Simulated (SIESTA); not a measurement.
The system is FeB2.

```
CELL_PARAMETERS angstrom
3.04500 0.00000 0.00000
-1.52250 2.63705 0.00000
0.00000 0.00000 3.03500
ATOMIC_POSITIONS crystal
Fe 0.00000 0.00000 0.00000
B 0.66667 0.33333 0.50000
B 0.33333 0.66667 0.50000
```

* Program: SIESTA 5.4.2
* Task: single point
* Functional: PBE
* Potentials or basis: PseudoDojo 0.4 standard (PBE files)
* Basis: DZP (energy shift 0.002 Ry)
* Grid cutoff: 800 Ry
* Energy shift: 0.002 Ry
* k mesh: 10 × 10 × 9
* Occupations: fermi-dirac, width 0.05 eV
* Spin: collinear spin, ferromagnetic start
* Starting moments: [3.0, 0.0, 0.0] μB

On this cell: pressure -7.0 GPa; largest force under 0.003 eV/Å; net moment 2.54 μB per cell; site moments Fe +2.51; B +0.02 μB; band gap on the k mesh none (metal or under the smearing width).

The same run follows on a disturbed copy (atoms moved at random, drawn with an rms of 0.05 Å):

```
CELL_PARAMETERS angstrom
3.04500 0.00000 0.00000
-1.52250 2.63705 0.00000
0.00000 0.00000 3.03500
ATOMIC_POSITIONS crystal
Fe 0.01085 0.00803 0.99645
B 0.64989 0.32396 0.50258
B 0.33551 0.68032 0.50814
```

**Question.** What does the disturbed cell give?

**Answer.** The energy (extrapolated to zero smearing) moves by +10.9 meV/atom; pressure -6.4 GPa; largest force 0.805 eV/Å; net moment 2.50 μB per cell; site moments Fe +2.48; B +0.01 μB; band gap on the k mesh none (metal or under the smearing width).

Forces on the atoms (eV/Å):
```
Fe  -0.214 -0.064  0.218
B    0.267  0.759 -0.027
B   -0.053 -0.695 -0.192
```

Stress tensor (GPa, compression positive):
```
-10.31  -0.21  -0.29
 -0.21  -5.91  -0.07
 -0.29  -0.07  -3.10
```

Caveats: semicore shells carry a single zeta, which can move pressures by several GPa and volumes by a few percent; the basis of atomic orbitals isn't converged, which shifts pressures, moduli and gaps; a cell with one magnetic atom can't hold antiferromagnetic order, which such compounds often take.

Run times: two timed runs behind this (PBE single point; inputs of 3 atoms) took 7.6 min of wall time each, on one thread of Arm Neoverse V2. Launch command: `siesta FeB2.fdf > FeB2.out 2>&1`. The hosts were shared with other jobs.
